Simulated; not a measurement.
# Na3IrN6O12: field gradients as cell or settings change

More tests of how the quadrupolar parameters of Na3IrN6O12 respond to changes of cell, atoms or settings. The cell is an entry of the Crystallography Open Database (COD). Its positions were relaxed in an earlier run. Planned: atom 18 (O) replaced by Te, ions relaxed; all 6 O of one site replaced by Te, ions relaxed.

Computed with an electronic-structure code (DFT, PBE, plane-wave PAW, default files, scalar-relativistic, unless a step's input says otherwise).

1 further run of the same task is left out (it didn't finish).

## 1. The system as given

It takes space group R-3m (No. 166, trigonal). Conventional cell: a = 7.967 Å, b = 7.967 Å, c = 14.812 Å, α = 90.00°, β = 90.00°, γ = 120.00°. Na (site symmetry -3m) has 12 O at 2.60 to 2.88 Å as nearest neighbours. Na (site symmetry 3m) has 6 O at 2.33 to 2.35 Å as nearest neighbours. Ir (site symmetry -3m) has 6 N at 2.08 Å as nearest neighbours. Around N (site symmetry m) lie 2 O at 1.24 to 1.25 Å. O (site symmetry m) has 1 N at 1.24 Å as nearest neighbours. O (site symmetry m) is surrounded by 1 N at 1.25 Å.

Coordinates:

```
Na Ir N O
1.0
     3.98351    2.29988    4.93738
    -3.98351    2.29988    4.93738
     0.00000   -4.59976    4.93738
Na Ir N O
3 1 6 12
Cartesian
  0.0000 0.0000 7.4061
  0.0000 0.0000 3.9444
  0.0000 0.0000 10.8677
  0.0000 0.0000 0.0000
  0.0000 -2.8643 6.0765
  2.4806 1.4322 6.0765
  -2.4806 1.4322 6.0765
  0.0000 2.8643 8.7357
  2.4806 -1.4322 8.7357
  -2.4806 -1.4322 8.7357
  0.0000 -2.8811 7.3142
  2.4951 1.4406 7.3142
  -2.4951 1.4406 7.3142
  0.0000 2.8811 7.4979
  2.4951 -1.4406 7.4979
  -2.4951 -1.4406 7.4979
  0.0000 -1.7639 5.4905
  1.5276 0.8819 5.4905
  -1.5276 0.8819 5.4905
  0.0000 1.7639 9.3217
  1.5276 -0.8819 9.3217
  -1.5276 -0.8819 9.3217
```

The earlier run gave: gap on the mesh 2.61 eV, largest force 0.010 eV/Å, pressure 1.9 GPa.

Like atoms gathered into sites:

```tsv
site	atoms	first shell	V_zz (10²¹ V/m²)	η	C_Q (MHz)
Na1	1	12 O at 2.60–2.88 Å	-0.27	0.00	-0.673 (²³Na)
Na2	2, 3	6 O at 2.33–2.35 Å	-0.81	0.00	-2.05 (²³Na)
Ir	4	6 N at 2.08 Å	-2.56	0.00	-46.5 (¹⁹³Ir)
N	5, 6, 7, 8, …	2 O at 1.24–1.25 Å, 1 Ir at 2.08 Å; also 6 O at 3.00–3.24 Å, 2 Na at 3.16–3.30 Å	-5.90	0.02	-2.92 (¹⁴N)
O11	11, 12, 13, 14, …	1 N at 1.24 Å; also 2 Na at 2.33–2.88 Å, 1 Ir at 2.93 Å	-19.99	0.64	12.4 (¹⁷O)
O17	17, 18, 19, 20, …	1 N at 1.25 Å; also 2 Na at 2.35–2.60 Å, 1 Ir at 2.89 Å	-19.78	0.74	12.2 (¹⁷O)
```

V_zz is the principal component of the electric field gradient with the largest magnitude, η = (V_xx − V_yy)/V_zz and C_Q = eQV_zz/h. Quadrupole moments are those of Pyykkö's year-2017 table.

## 2. Atom 18 (O) replaced by Te, ions relaxed

input.yaml reads:

```yaml
crystal:
  lattice:
    - [3.9835060103, 2.2998782673, 4.9373822843]
    - [-3.9835060103, 2.2998782673, 4.9373822843]
    - [0.0, -4.5997565347, 4.9373822843]
  atoms:
    - { symbol: Na, position: [0.5, 0.5, 0.5] }
    - { symbol: Na, position: [0.2662957254, 0.2662957254, 0.2662957254] }
    - { symbol: Na, position: [0.7337042746, 0.7337042746, 0.7337042746] }
    - { symbol: Ir, position: [0.0, 0.0, 0.0] }
    - { symbol: "N", position: [0.2026655583, 0.2026655583, 0.8253751562] }
    - { symbol: "N", position: [0.8253751562, 0.2026655583, 0.2026655583] }
    - { symbol: "N", position: [0.2026655583, 0.8253751562, 0.2026655583] }
    - { symbol: "N", position: [0.7973344417, 0.7973344417, 0.1746248438] }
    - { symbol: "N", position: [0.7973344417, 0.1746248438, 0.7973344417] }
    - { symbol: "N", position: [0.1746248438, 0.7973344417, 0.7973344417] }
    - { symbol: O, position: [0.2850110518, 0.2850110518, 0.9113751673] }
    - { symbol: O, position: [0.9113751673, 0.2850110518, 0.2850110518] }
    - { symbol: O, position: [0.2850110518, 0.9113751673, 0.2850110518] }
    - { symbol: O, position: [0.7149889482, 0.7149889482, 0.0886248327] }
    - { symbol: O, position: [0.7149889482, 0.0886248327, 0.7149889482] }
    - { symbol: O, position: [0.0886248327, 0.7149889482, 0.7149889482] }
    - { symbol: O, position: [0.242848562, 0.242848562, 0.6263224879] }
    - { symbol: Te, position: [0.6263224879, 0.242848562, 0.242848562] }
    - { symbol: O, position: [0.242848562, 0.6263224879, 0.242848562] }
    - { symbol: O, position: [0.757151438, 0.757151438, 0.3736775121] }
    - { symbol: O, position: [0.757151438, 0.3736775121, 0.757151438] }
    - { symbol: O, position: [0.3736775121, 0.757151438, 0.757151438] }
kpoints:
  mp_grid: { grid: [4, 4, 4] }
scf:
  occupations: { method: fermi_dirac, width: 0.02 }
hamiltonian:
  xc: pbe
  pseudopotentials: { kind: paw }
output:
  forces: true
  stress: true
  populations: true
  efg:
    quadrupole_moments_barn: { Na: 0.104, Ir: 0.751, "N": 0.02044, O: -0.02558 }
    contact_densities: true
  write_density: true
  write_potential: true
  elf: true
  volumetric_format: npy
relax:
  f_tol: 0.02
  max_steps: 60
```

Command:

```console
dft run input.yaml --threads 4 --pin off --max-ram 8192MiB --backend cpu --events-out ev --progress --plain --runs-dir out
```

The program printed:

```text
[... 1 line left out ...]
Warning: RAYON_NUM_THREADS=4 ignored (pool sized by the plan → 4); use --threads N
Te, Ir: output.efg is read without spin–orbit coupling, which moves field gradients at and beside such atoms by some per cent and up to a factor of two; PAW files take it under magnetization.noncollinear and magnetization.spin_orbit
Engine: dft, x86_64-unknown-linux-gnu
Pseudopotentials: kind: paw
Pseudopotential: Na, paw, valence charge 9, recommended cutoff 420 eV (normal), Na.paw
Pseudopotential: Ir, paw, valence charge 17, recommended cutoff 420 eV (normal), Ir.paw
Pseudopotential: N, paw, valence charge 5, recommended cutoff 420 eV (normal), N.paw
Pseudopotential: O, paw, valence charge 6, recommended cutoff 420 eV (normal), O.paw
Pseudopotential: Te, paw, valence charge 16, recommended cutoff 420 eV (normal), Te.paw
Functional definition: PBE
  parameter kappa = 0.804
  parameter beta = 0.06672455060314922
  exchange = pbe_x(kappa = kappa, mu = beta*pi^2/3)
  correlation = pbe_c(beta = beta)
Crystal: 22 atoms, lattice volume = 271.405 Å³
Basis set: ecut = 420 eV, 5261 PW (Γ), exchange–correlation on 96×96×96 points (8 copies of the dense FFT grid, shifted against one another)
Bands: 100, of which v1, the nominal top of the filled ones, is band 78 counted from 1 (77 counted from 0)
Symmetry: 2 space group operations
Space group: Cm (ITA 8), of the structure as read, at distance tolerance 6.5e-5 Å
k-points: 24 of 64 (time reversal used)
Non-local potential: Na, projectors of the file, l = 0: 3, l = 1: 2, l = 2: 1
Non-local potential: Ir, projectors of the file, l = 0: 3, l = 1: 2, l = 2: 2, l = 3: 1
Non-local potential: N, projectors of the file, l = 0: 2, l = 1: 2, l = 2: 1
Non-local potential: O, projectors of the file, l = 0: 2, l = 1: 2, l = 2: 1
Non-local potential: Te, projectors of the file, l = 0: 2, l = 1: 2, l = 2: 2, l = 3: 2
PAW form: soft (Blöchl's): semilocal exchange-correlation on the pseudo side does not see the compensation charge
PAW one-centre angular grid: Na, 110 points (default); XC on 64 Gauss nodes
PAW one-centre angular grid: Ir, 590 points (default); XC on 64 Gauss nodes
PAW one-centre angular grid: N, 110 points (default); XC on 64 Gauss nodes
PAW one-centre angular grid: O, 110 points (default); XC on 64 Gauss nodes
PAW one-centre angular grid: Te, 590 points (default); XC on 64 Gauss nodes
Initial density: superposition of atomic densities (neutral atoms: chi_scale 0, normalization atom), corrected by the library's trained network
Initial wavefunctions: pseudopotential atomic-orbital guess
Functional: x = pbe(κ = 0.804, μ = 0.2195149727645171), c = pbe(β = 0.06672455060314922)
SCF iter   1: F=—  HF=-31880.213908 eV  |F-HF|=—  |Δ(HF+E_count)|=         —  Δρ=2.56e-2  dr2=2.58e0  ethr=1.77e-3  ⟨swp⟩=7.0  Hψ=10683  notcnv=0  defer=74
preconditioner: auto → Resta (q_TF=auto, 2.488 Å⁻¹)  ε∞=3.2  [insulator: Δε(μ)=0.970 eV  Ē_g=17.367 eV  σ=0.020 eV  W_gap=1.00  n_scr=68 (ndim 8)  ℏωp=25.9 eV  f_vac=0.136  D(μ)=0.00/eV (n_scr^D=0)  ε∞_Penn≈3.2]
SCF iter   2: F=—  HF=-31879.735744 eV  |F-HF|=—  |Δ(HF+E_count)|=   4.78e-1  Δρ=1.14e-2  dr2=3.19e-1  ethr=1.66e-3  ⟨swp⟩=3.0  Hψ=4752  notcnv=0  defer=336
SCF iter   3: F=—  HF=-31879.686891 eV  |F-HF|=—  |Δ(HF+E_count)|=   4.89e-2  Δρ=4.50e-3  dr2=6.99e-2  ethr=2.05e-4  ⟨swp⟩=2.7  Hψ=4015  notcnv=0  defer=336
SCF iter   4: F=—  HF=-31879.679911 eV  |F-HF|=—  |Δ(HF+E_count)|=   6.98e-3  Δρ=2.86e-3  dr2=2.21e-2  ethr=4.48e-5  ⟨swp⟩=2.0  Hψ=3890  notcnv=0  defer=336
SCF iter   5: F=—  HF=-31879.676537 eV  |F-HF|=—  |Δ(HF+E_count)|=   3.37e-3  Δρ=5.89e-4  dr2=1.18e-3  ethr=1.42e-5  ⟨swp⟩=2.0  Hψ=3720  notcnv=0  defer=336
SCF iter   6: F=—  HF=-31879.676636 eV  |F-HF|=—  |Δ(HF+E_count)|=   9.97e-5  Δρ=4.78e-4  dr2=6.24e-4  ethr=7.56e-7  ⟨swp⟩=2.0  Hψ=3553  notcnv=0  defer=336
SCF iter   7: F=—  HF=-31879.676619 eV  |F-HF|=—  |Δ(HF+E_count)|=   1.75e-5  Δρ=1.62e-4  dr2=7.81e-5  ethr=4.00e-7  ⟨swp⟩=2.0  Hψ=3577  notcnv=0  defer=336
SCF iter   8: F=-31879.676637 eV  HF=-31879.676634 eV  |F-HF|=3.31e-6  |Δ(HF+E_count)|=   1.50e-5  Δρ=5.14e-5  dr2=7.63e-6  ethr=6.41e-9  ⟨swp⟩=9.2  Hψ=18411  notcnv=0
SCF 1 converged in 8 iterations: F = -31879.676637 eV  dr2 = 7.63e-6
relax step   1: F+E_penalty+E_count = -31879.67663720 eV  Δ(F+E_penalty+E_count) = +0.000e0 eV  max|allowed force component| = 8.602e1 eV/Å  Δτ_max = 0.0000 Å  (8 SCF iters, dr2 threshold 1.00e-5 eV, accepted)
[... from here on, the SCF cycles and remarks between the steps are left out, and one step in 2 is shown ...]
relax step   2: F+E_penalty+E_count = -31899.19174331 eV  Δ(F+E_penalty+E_count) = -1.952e1 eV  max|allowed force component| = 1.371e1 eV/Å  Δτ_max = 0.1950 Å  (8 SCF iters, dr2 threshold 1.00e-4 eV, accepted)
relax step   4: F+E_penalty+E_count = -31902.55532979 eV  Δ(F+E_penalty+E_count) = -6.287e-1 eV  max|allowed force component| = 2.898e0 eV/Å  Δτ_max = 0.2000 Å  (8 SCF iters, dr2 threshold 1.00e-4 eV, accepted)
relax step   6: F+E_penalty+E_count = -31903.37485984 eV  Δ(F+E_penalty+E_count) = -3.458e-1 eV  max|allowed force component| = 1.196e0 eV/Å  Δτ_max = 0.2000 Å  (8 SCF iters, dr2 threshold 1.00e-4 eV, accepted)
relax step   8: F+E_penalty+E_count = -31904.01307116 eV  Δ(F+E_penalty+E_count) = -2.882e-1 eV  max|allowed force component| = 6.643e-1 eV/Å  Δτ_max = 0.1964 Å  (8 SCF iters, dr2 threshold 1.00e-4 eV, accepted)
relax step  10: F+E_penalty+E_count = -31904.33842818 eV  Δ(F+E_penalty+E_count) = -1.156e-1 eV  max|allowed force component| = 3.871e-1 eV/Å  Δτ_max = 0.2000 Å  (8 SCF iters, dr2 threshold 9.05e-5 eV, accepted)
relax step  12: F+E_penalty+E_count = -31904.36450220 eV  Δ(F+E_penalty+E_count) = -1.153e-2 eV  max|allowed force component| = 1.520e-1 eV/Å  Δτ_max = 0.0574 Å  (6 SCF iters, dr2 threshold 8.25e-5 eV, accepted)
relax step  14: F+E_penalty+E_count = -31904.36879853 eV  Δ(F+E_penalty+E_count) = -3.168e-4 eV  max|allowed force component| = 2.753e-2 eV/Å  Δτ_max = 0.0075 Å  (8 SCF iters, accepted)
relax step  15: F+E_penalty+E_count = -31904.36885871 eV  Δ(F+E_penalty+E_count) = -6.018e-5 eV  max|allowed force component| = 1.836e-2 eV/Å  Δτ_max = 0.0028 Å  (7 SCF iters, accepted)
NSCF: frozen V_eff on 24 k-points
[... 1 line left out ...]
SCF converged after 7 iterations
Free energy (F): -31904.368859 eV
Harris-Foulkes:  -31904.368859 eV  (|F-HF|=1.12e-8)
Internal energy: -31904.368859 eV  (E = F + TS)
E sigma→0 (E₀):  -31904.368859 eV
Fermi energy:    6.324043 eV
--- Per-component energies (eV) ---
[... 14 lines left out ...]
--- Forces (eV/Å), atoms counted from 1 ---
  atom   1  Na     0.00041403     0.00023904    -0.00352611
  atom   2  Na     0.00531906     0.00307096     0.00109083
  atom   3  Na    -0.00021475    -0.00012398     0.00047267
  atom   4  Ir     0.01300604     0.00750904     0.01209789
  atom   5  N     -0.01620024     0.00865825    -0.01184594
  atom   6  N      0.00228875     0.00132141     0.00612643
[... 16 lines left out ...]
  max |Σ_I F_I| component: 3.54e-5 eV/Å
--- Stress (GPa, compression-positive) ---
        7.262450       0.755850       0.251937
        0.755850       6.389669       0.145456
        0.251935       0.145455       5.331161
  P = ⅓ Tr σ = 6.3278 GPa (63.278 kbar)
--- PAW observables at the nuclei: V_zz in 10²¹ V/m², potentials from the cell's mean, atoms counted from 1 ---
  atom   1  Na V_zz =    -0.555304   η = 0.0899   by run symmetry: allowed   C_q = -1.3964 MHz
            electrostatic potential = -978.769284 V   contact ρ = 5904.122023 e/Å³
  atom   2  Na V_zz =    -1.069700   η = 0.2668   by run symmetry: allowed   C_q = -2.6900 MHz
            electrostatic potential = -978.539014 V   contact ρ = 5904.408257 e/Å³
  atom   3  Na V_zz =    -0.839260   η = 0.0797   by run symmetry: allowed   C_q = -2.1105 MHz
            electrostatic potential = -978.678368 V   contact ρ = 5903.998040 e/Å³
  atom   4  Ir V_zz =    -8.552014   η = 0.3733   by run symmetry: allowed   C_q = -155.2969 MHz
            electrostatic potential = -15772.774238 V   contact ρ = 11166045.316811 e/Å³
  atom   5  N  V_zz =    -5.244192   η = 0.2962   by run symmetry: allowed   C_q = -2.5919 MHz
            electrostatic potential = -506.883300 V   contact ρ = 1415.025360 e/Å³
  atom   6  N  V_zz =    -4.403981   η = 0.3251   by run symmetry: allowed   C_q = -2.1766 MHz
            electrostatic potential = -509.011400 V   contact ρ = 1415.798812 e/Å³
  atom   7  N  V_zz =    -5.244192   η = 0.2962   by run symmetry: allowed   C_q = -2.5919 MHz
            electrostatic potential = -506.883300 V   contact ρ = 1415.025360 e/Å³
  atom   8  N  V_zz =    -6.506725   η = 0.0314   by run symmetry: allowed   C_q = -3.2159 MHz
            electrostatic potential = -506.671639 V   contact ρ = 1415.661190 e/Å³
  atom   9  N  V_zz =    -6.506725   η = 0.0314   by run symmetry: allowed   C_q = -3.2159 MHz
            electrostatic potential = -506.671639 V   contact ρ = 1415.661190 e/Å³
  atom  10  N  V_zz =    -6.185606   η = 0.0820   by run symmetry: allowed   C_q = -3.0572 MHz
            electrostatic potential = -506.954074 V   contact ρ = 1415.367052 e/Å³
  atom  11  O  V_zz =   -20.393026   η = 0.5836   by run symmetry: allowed   C_q = +12.6135 MHz
            electrostatic potential = -619.291034 V   contact ρ = 2160.569137 e/Å³
  atom  12  O  V_zz =   -17.544582   η = 0.8293   by run symmetry: allowed   C_q = +10.8517 MHz
            electrostatic potential = -619.419618 V   contact ρ = 2159.255464 e/Å³
  atom  13  O  V_zz =   -20.393026   η = 0.5836   by run symmetry: allowed   C_q = +12.6135 MHz
            electrostatic potential = -619.291034 V   contact ρ = 2160.569137 e/Å³
  atom  14  O  V_zz =   -20.368892   η = 0.5704   by run symmetry: allowed   C_q = +12.5986 MHz
            electrostatic potential = -619.180858 V   contact ρ = 2159.945956 e/Å³
  atom  15  O  V_zz =   -20.368892   η = 0.5704   by run symmetry: allowed   C_q = +12.5986 MHz
            electrostatic potential = -619.180858 V   contact ρ = 2159.945956 e/Å³
  atom  16  O  V_zz =   -19.817713   η = 0.6521   by run symmetry: allowed   C_q = +12.2577 MHz
            electrostatic potential = -619.464179 V   contact ρ = 2159.819908 e/Å³
  atom  17  O  V_zz =   -18.987933   η = 0.8593   by run symmetry: allowed   C_q = +11.7444 MHz
            electrostatic potential = -619.532799 V   contact ρ = 2159.984119 e/Å³
  atom  18  Te V_zz =   -95.331491   η = 0.9124   by run symmetry: allowed
            electrostatic potential = -8644.323373 V   contact ρ = 1468770.440085 e/Å³
  atom  19  O  V_zz =   -18.987933   η = 0.8593   by run symmetry: allowed   C_q = +11.7444 MHz
            electrostatic potential = -619.532799 V   contact ρ = 2159.984119 e/Å³
  atom  20  O  V_zz =   -19.357380   η = 0.8755   by run symmetry: allowed   C_q = +11.9730 MHz
            electrostatic potential = -619.315420 V   contact ρ = 2159.152111 e/Å³
  atom  21  O  V_zz =   -19.357380   η = 0.8755   by run symmetry: allowed   C_q = +11.9730 MHz
            electrostatic potential = -619.315420 V   contact ρ = 2159.152111 e/Å³
  atom  22  O  V_zz =   -19.525345   η = 0.7497   by run symmetry: allowed   C_q = +12.0768 MHz
            electrostatic potential = -619.452973 V   contact ρ = 2159.261269 e/Å³
--- Band table (eV; the first three rows and the last of 24) ---
[... 4 lines left out ...]
--- Relaxed structure (15 steps of the walk, 15 accepted, 0 SCFs on fresh bases) ---
  F+E_penalty+E_count = -31904.36885871 eV   max|allowed force component| = 1.836e-2 eV/Å
  atoms:
[... 22 lines left out ...]
--- Löwdin populations: 22 sites ---
  site symbol       q [e]
[... 22 lines left out ...]
  spilling = 0.006748 (of n_electrons = 156.000000)
```

Wall time 2.4 min (4 threads of Intel Xeon 6975P-C (Granite Rapids), shared host); peak memory 1.4 GiB.

The steps of the relaxation:

```tsv
step	energy change (eV)	largest force component (eV/Å)
1	0.0000	86.021
2	-19.5151	13.709
3	-22.2500	5.287
4	-22.8787	2.898
5	-23.3524	1.074
6	-23.6982	1.196
7	-24.0482	1.267
8	-24.3364	0.664
9	-24.5462	0.574
10	-24.6618	0.387
11	-24.6763	0.426
12	-24.6879	0.152
13	-24.6918	0.035
14	-24.6922	0.028
15	-24.6922	0.018
```

Largest displacement: 1.441 Å (atom 2, Na); mean 0.382 Å.

At the end: gap on the mesh 0.89 eV, largest force 0.022 eV/Å, pressure 6.3 GPa.

Against step 1 (V_zz in 10²¹ V/m²; 11 of 15 rows, with the four largest changes of size):

```tsv
site	atoms	V_zz, PBE relaxed	V_zz, swapped	η, PBE relaxed	η, swapped
Na1	1	-0.27	-0.56	0.00	0.09
Na2	2	-0.81	-1.07	0.00	0.27
Na2	3	-0.81	-0.84	0.00	0.08
Ir	4	-2.56	-8.55	0.00	0.37
N	5, 7	-5.90	-5.24	0.02	0.30
N	6	-5.90	-4.40	0.02	0.33
N	8, 9	-5.90	-6.51	0.02	0.03
N	10	-5.90	-6.19	0.02	0.08
O11	11, 13	-19.99	-20.4	0.64	0.58
O11	12	-19.99	-17.54	0.64	0.83
O17	17, 19	-19.78	-18.99	0.74	0.86
```

The printed gradients, by site: the first 14 of 16.

| site | atoms | first shell | V_zz (10²¹ V/m²) | η | C_Q (MHz) |
| --- | --- | --- | --- | --- | --- |
| Na1 | 1 | 11 O at 2.46–3.18 Å; also 1 N at 3.02 Å | -0.56 | 0.09 | -1.40 (²³Na) |
| Na2 | 2 | 5 O at 2.19–2.39 Å | -1.07 | 0.27 | -2.69 (²³Na) |
| Na3 | 3 | 6 O at 2.27–2.39 Å | -0.84 | 0.08 | -2.11 (²³Na) |
| Ir | 4 | 6 N at 2.03–2.09 Å | -8.55 | 0.37 | -155 (¹⁹³Ir) |
| N5 | 5, 7 | 2 O at 1.24–1.26 Å, 1 Ir at 2.03 Å; also 5 O at 2.87–3.23 Å, 2 Na at 3.23–3.24 Å | -5.24 | 0.30 | -2.59 (¹⁴N) |
| N6 | 6 | 1 O at 1.24 Å, 1 Te at 2.00 Å, 1 Ir at 2.04 Å; also 6 O at 3.03–3.19 Å, 2 Na at 3.30–3.35 Å | -4.40 | 0.33 | -2.18 (¹⁴N) |
| N8 | 8, 9 | 2 O at 1.23–1.27 Å, 1 Ir at 2.09 Å; also 3 Na at 2.91–3.24 Å, 3 O at 3.04–3.12 Å | -6.51 | 0.03 | -3.22 (¹⁴N) |
| N10 | 10 | 2 O at 1.24–1.25 Å, 1 Ir at 2.09 Å; also 2 O at 3.01 Å, 1 Na at 3.02 Å | -6.19 | 0.08 | -3.06 (¹⁴N) |
| O11 | 11, 13 | 1 N at 1.24 Å; also 1 Ir at 2.88 Å, 2 Na at 2.90–3.18 Å, 3 N at 3.01–3.15 Å | -20.4 | 0.58 | 12.6 (¹⁷O) |
| O12 | 12 | 1 N at 1.24 Å, 1 Na at 2.19 Å, angle 154°; also 1 Na at 2.64 Å, 1 Ir at 2.96 Å | -17.54 | 0.83 | 10.9 (¹⁷O) |
| O14 | 14, 15 | 1 N at 1.23 Å, 1 Na at 2.27 Å, angle 133°; also 1 Ir at 2.97 Å, 1 Na at 3.01 Å | -20.4 | 0.57 | 12.6 (¹⁷O) |
| O16 | 16 | 1 N at 1.24 Å; also 2 Na at 2.39–2.69 Å, 1 Ir at 2.91 Å | -19.82 | 0.65 | 12.3 (¹⁷O) |
| O17 | 17, 19 | 1 N at 1.26 Å; also 2 Na at 2.31–2.46 Å, 1 Ir at 2.86 Å | -18.99 | 0.86 | 11.7 (¹⁷O) |
| Te | 18 | 1 N at 2.00 Å; also 1 Na at 2.90 Å, 2 N at 3.04 Å, 1 Ir at 3.29 Å | -95.3 | 0.91 | – |

Direction of the V_zz axis (Cartesian unit vector):

```tsv
site	atom	x	y	z
Na1	1	0.61	0.35	0.71
Na2	2	0.40	0.23	0.89
Na3	3	-0.06	-0.03	1.00
Ir	4	-0.57	-0.33	0.75
N5	5	-0.13	0.78	0.61
N6	6	0.86	0.50	0.12
N8	8	-0.04	0.81	0.59
N10	10	0.73	0.42	-0.53
O11	11	0.01	0.99	0.14
O12	12	0.85	0.49	0.21
```

The sizes of the gradients above 0.15 moved by 5 % in the median, over a factor of two at the site that moves most (small gradients counted from 0.15; Ir, -2.56 to -8.55).

Density in a lattice plane of the grid's cell (edges 6.75 and 6.75 Å, at 0.214 of the third edge), which holds N and O.

Values in e/Å³, 12 rows by 12 columns:
```
0.33 0.66 2.14 3.11 5.15 1.71 0.13 0.05 0.22 0.59 0.44 0.33
0.19 0.47 2.76 3.23 1.11 0.43 0.11 0.15 0.69 2.76 2.59 0.44
0.10 0.16 1.12 2.84 0.81 0.11 0.08 0.47 1.64 2.96 2.76 0.59
0.05 0.09 0.95 4.44 2.13 0.20 0.06 0.40 2.30 1.64 0.69 0.22
0.02 0.03 0.24 1.24 1.13 0.21 0.04 0.09 0.40 0.47 0.15 0.05
0.06 0.02 0.04 0.11 0.15 0.07 0.03 0.04 0.06 0.08 0.11 0.13
0.79 0.10 0.03 0.07 0.19 0.09 0.07 0.21 0.20 0.11 0.43 1.71
5.69 0.57 0.07 0.07 0.24 0.19 0.15 1.13 2.13 0.81 1.11 5.15
3.18 0.65 0.09 0.05 0.07 0.07 0.11 1.24 4.44 2.84 3.23 3.11
0.43 0.16 0.08 0.09 0.07 0.03 0.04 0.24 0.95 1.12 2.76 2.14
0.21 0.07 0.16 0.65 0.57 0.10 0.02 0.03 0.09 0.16 0.47 0.66
0.26 0.21 0.43 3.18 5.69 0.79 0.06 0.02 0.05 0.10 0.19 0.33
```
Columns run along the first of these edges and rows up along the second, over one cell in 12 and 12 even steps from the bottom left corner. Atoms in the plane (fractional): N at (0.22, 0.85), N at (0.85, 0.22), N at (0.79, 0.79), O at (0.32, 0.96), O at (0.96, 0.32).

ELF in the same plane.

Ten even steps from ' ' (0.01) to '@' (0.90):
```
----**##****##====%%@@##::    ..--====--::::----
::==%%@@##++##%%##%%@@%%::    ::++##%%%%**--::::
::--**%%++..--##**####++    ..--**######@@##--::
....::++**++****--::::..  ..--++**##--..**@@##::
      ::++##%%##==..      --########**--++%%##--
    ..==####**####++::    ==@@@@%%##########**--
    ..**@@@@%%##%%%%++..  --%%@@@@@@##++++==--..
    ..++%%@@@@@@@@%%##::    ==%%@@@@##++::..    
      ..++##%%%%##**==..      ::++**==::        
..          ........                      ..--::
**--                      ..--::..      ==%%%%%%
@@##--          ....      ++##%%**::  ..++@@@@@@
%%@@##::        ::::..  ..**@@@@%%**--::++####**
##@@@@++..        ..    ..##@@%%######****%%**==
%%@@@@++..              ..##@@@@##**%%**--**%%##
++****::                  ++@@@@@@####**::--****
::....    ..::::..        ::##%%%%++==**##%%%%**
::      ::**%%%%**--..      ..----::..::**@@@@**
::      --##@@@@@@%%++::              ..::====--
::::::::--**%%%%%%@@%%++..            ....::--::
```
Columns run along the first of these edges and rows up along the second, over one cell in 24 and 20 even steps from the bottom left corner. Atoms in the plane (fractional): N at (0.22, 0.85), N at (0.85, 0.22), N at (0.79, 0.79), O at (0.32, 0.96), O at (0.96, 0.32).

Both are smooth fields of the valence electrons: close to the nuclei they are not physical.

Outside the cores ELF peaks at 0.93 in the shell around N, 0.6 Å from N; 0.93 on the N–Ir line, 0.7 Å from N; 0.92 beside O, off the lines to its neighbours, 0.7 Å from O.

(Continued in part 2 of 2.)
